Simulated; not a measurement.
**CH3NSSi: inputs that go wrong**

Aim: try 3 inputs for CH3NSSi as typed, read how each ends, and find what has to change.

Method: the settings change from run to run; program: unnamed code, Gaussian basis.

## 1. The geometry

The geometry comes from an earlier relaxation with PBE0-D4 in a triple-zeta def2 set; it is a stationary point, not always the lowest conformer.

SMILES `N=C1[SiH2]S1`, 7 atoms, charge 0, spin multiplicity 1.

Atoms are counted from 1 here; the program's logs count them from 0.

Bond lengths: N1–C2 1.250 Å, N1–H5 1.021 Å, C2–Si3 1.820 Å, C2–S4 1.826 Å, Si3–S4 2.125 Å, Si3–H6 1.479 Å, Si3–H7 1.479 Å. Angles: C2–N1–H5 113.5°, N1–C2–Si3 152.1°, N1–C2–S4 136.6°, Si3–C2–S4 71.3°, C2–Si3–S4 54.5°, C2–Si3–H6 120.4°, C2–Si3–H7 120.4°, S4–Si3–H6 118.0°, S4–Si3–H7 118.0°, H6–Si3–H7 113.2°, C2–S4–Si3 54.2°.

## 2. Attempt 1

in.yaml reads:

```yaml
crystal:
  periodic: [false, false, false]
  atoms:
    - {symbol: N, position_ang: [-1.546987, 0.664943, -0.806510]}
    - {symbol: C, position_ang: [-0.585543, 0.080634, -0.262909]}
    - {symbol: Si, position_ang: [1.108522, 0.045324, 0.402626]}
    - {symbol: Xx, position_ang: [-0.237649, -1.598010, 0.365084]}
    - {symbol: H, position_ang: [-2.361060, 0.065266, -0.945087]}
    - {symbol: H, position_ang: [2.271598, 0.010310, -0.510363]}
    - {symbol: H, position_ang: [1.412320, 0.663532, 1.711459]}
basis:
  gaussian: {orbitals: def2-mTZVPP}
total_charge: 1
magnetization: {spin_polarized: true, initial_magnetization: 1}
hamiltonian: {xc: {name: B97M-V}}
accuracy: high
```

Command:

```
dft run in.yaml --threads 2 --pin off --events-out ev --progress --plain --max-ram 4352MiB
```

The program printed:

```text
Error: YAML parse error: error: line 7 column 16: `Xx` is not an element symbol (H … Og, case-exact)
 --> <input>:7:16
  |
5 |     - {symbol: C, position_ang: [-0.585543, 0.080634, -0.262909]}
6 |     - {symbol: Si, position_ang: [1.108522, 0.045324, 0.402626]}
7 |     - {symbol: Xx, position_ang: [-0.237649, -1.598010, 0.365084]}
  |                ^ `Xx` is not an element symbol (H … Og, case-exact)
8 |     - {symbol: H, position_ang: [-2.361060, 0.065266, -0.945087]}
9 |     - {symbol: H, position_ang: [2.271598, 0.010310, -0.510363]}
  |
```

Run time: 0.05 s. Hardware: 2 threads of Arm Neoverse V2, shared host.

Diagnosis: Refused before any calculation. An element symbol is wrong. It also asks for charge 1 and multiplicity 2, another species or state than the molecule above. Cure: correct the symbol, and set charge and spin to those of the species named.

## 3. Attempt 2

in.yaml reads:

```yaml
crystal:
  periodic: [false, false, false]
  atoms:
    - {symbol: N, position_ang: [-3.392827, 1.489884, -1.742595]}
    - {symbol: C, position_ang: [-1.280502, 0.090013, -0.552045]}
    - {symbol: Si, position_ang: [2.238694, 0.172195, 0.749441]}
    - {symbol: S, position_ang: [-0.406758, -3.599972, 0.813869]}
    - {symbol: H, position_ang: [-5.221817, 0.062696, -2.060147]}
    - {symbol: H, position_ang: [5.005717, 0.057640, -1.017622]}
    - {symbol: H, position_ang: [3.098829, 1.557305, 3.639964]}
basis:
  gaussian: {orbitals: "6-31G*", final_grid: {core_spheres: 5, valence_spheres: 4, degree: 11}}
hamiltonian: {xc: {name: B97}, pseudopotentials: {relativity: scalar}}
```

Launched as before.

The program printed (excerpt; [...] marks lines left out):

```text
Functional definition: B97
  name "B97"
  cite "Becke, J. Chem. Phys. 107, 8554 (1997) doi:10.1063/1.475007"
[...]
      + integral(e_c_pw_opposite_spin*poly(b97_u_opposite, cos0, cos1, cos2))
722 factors; integrals over basis functions are off by at most 3.3e-4 eV
[...]
mean field -21294.56497341 eV, -782.5608287982 hartree, gradient 4.1e-6 eV, S^2 0.000000; 10 other end points of the search recorded, 0 dependent functions left out
reference -21294.56498739 eV, -782.5608293121 hartree; 23, 23 occupied and 51, 51 virtual orbitals, 722 factors
Total energy: -21294.56498739 eV, -782.5608293121 hartree
Relativity: scalar
```

Wall time 11 s (2 threads of Arm Neoverse V2, shared host).

What is wrong: The run converged, but a converged run isn't a right one. The geometry is stretched to more than twice its size. The shortest distance is 2.34 Å (N1–H5), against 1.02 Å in the relaxed molecule. Its coordinates are also moved off the relaxed structure. Its energy is no property of the relaxed molecule. Fix: use the relaxed coordinates.

## 4. Attempt 3

in.yaml reads:

```yaml
crystal:
  periodic: [false, false, false]
  atoms:
    - {symbol: N, position_ang: [-1.546987, 0.664943, -0.806510]}
    - {symbol: C, position_ang: [-0.585543, 0.080634, -0.262909]}
    - {symbol: Si, position_ang: [1.108522, 0.045324, 0.402626]}
    - {symbol: S, position_ang: [-0.237649, -1.598010, 0.365084]}
    - {symbol: H, position_ang: [-2.361060, 0.065266, -0.945087]}
    - {symbol: H, position_ang: [2.271598, 0.010310, -0.510363]}
    - {symbol: H, position_ang: [1.412320, 0.663532, 1.711459]}
basis:
  gaussian: {orbitals: aug-pcseg-2, point_charges: [{charge: 2.00, position_ang: [5.800, 0.861, 0.306]}]}
magnetization: {spin_polarized: true, initial_magnetization: 1}
hamiltonian: {xc: {name: PBEsol}, pseudopotentials: {relativity: scalar}}
output: {forces: true}
```

Launched as before.

The program printed:

```text
Error: a molecule whose nuclei and cores have a total charge of 46 cannot have a net charge of 0 together with 1 unpaired electrons
```

Wall time 0.05 s (2 threads of Arm Neoverse V2, shared host).

What is wrong: The program refused the input. The number of unpaired electrons doesn't fit the electron count. 

## 5. Summary

```csv
attempt,level,ended,cause,time
1,B97M-V/def2-mTZVPP,refused,an element symbol is wrong,0.05 s
2,B97/6-31G*,converged,the geometry is stretched to more than twice its size,11 s
3,PBEsol/aug-pcseg-2,refused,the number of unpaired electrons doesn't fit the electron count,0.05 s
```

In words: 2 refused, 1 converged. A refusal costs next to no computing time. The dangerous case is the input that converges on a wrong geometry, charge, spin, basis or grid: often only a look at the input shows it.
